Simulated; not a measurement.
IrRu:

```
Ir Ru
1.0
     2.72491    0.00000    0.00000
    -1.36246    2.35984    0.00000
     0.00000    0.00000    4.33070
Ir Ru
1 1
Direct
  0.00000 0.00000 0.50000
  0.66667 0.33333 0.00000
```

The cell comes from a database or a generator and needn't be the stable form of this composition.

```yaml
Program: an electronic-structure code
Task: relaxation of cell and atoms
Functional: B3LYP
Potentials_or_basis: built-in PAW
Cutoff: "420 eV (not typed: the program's choice for these potentials)"
k_mesh: 6 × 6 × 3
Occupations: fermi-dirac, width 0.05 eV
Spin: no spin polarisation
```

At the start: volume 13.92 Å³/atom.

Question: Where does the relaxation end?

Answer: It ends after 4 steps and the volume is 14.27 Å³/atom (+2.5 %); space group P-6m2 (No. 187, to 0.05 Å).

The path:
```csv
step,energy change (eV),largest force (eV/Å),volume (Å³)
1,0.0000,0.0000,27.85
2,-0.0178,0.0000,28.58
3,-0.0179,0.0000,28.53
4,-0.0181,0.0000,28.53
```

Final structure:
```
Ir Ru
1.0
     2.74365    0.00000    0.00000
    -1.37183    2.37607    0.00000
     0.00000    0.00000    4.37668
Ir Ru
1 1
Direct
  0.00000 0.00000 0.50000
  0.66667 0.33333 0.00000
```

Caveat: the k mesh is coarse (spacing up to 0.48 Å⁻¹), so the values aren't converged, least of all with exact exchange; the plane-wave basis is chosen anew once the cell has moved, so the energies of steps on either side of that aren't comparable; the PAW data sets come from PBE, with cores solved anew for the run's functional, which leaves a small shift of forces and pressure.

The B3LYP cell relaxation behind this (2 atoms in its input) took 31 s (wall time) on one NVIDIA H100 GPU, with 2 threads of AMD EPYC 7R13 (Zen 3). The host was shared, and the program was a development build.
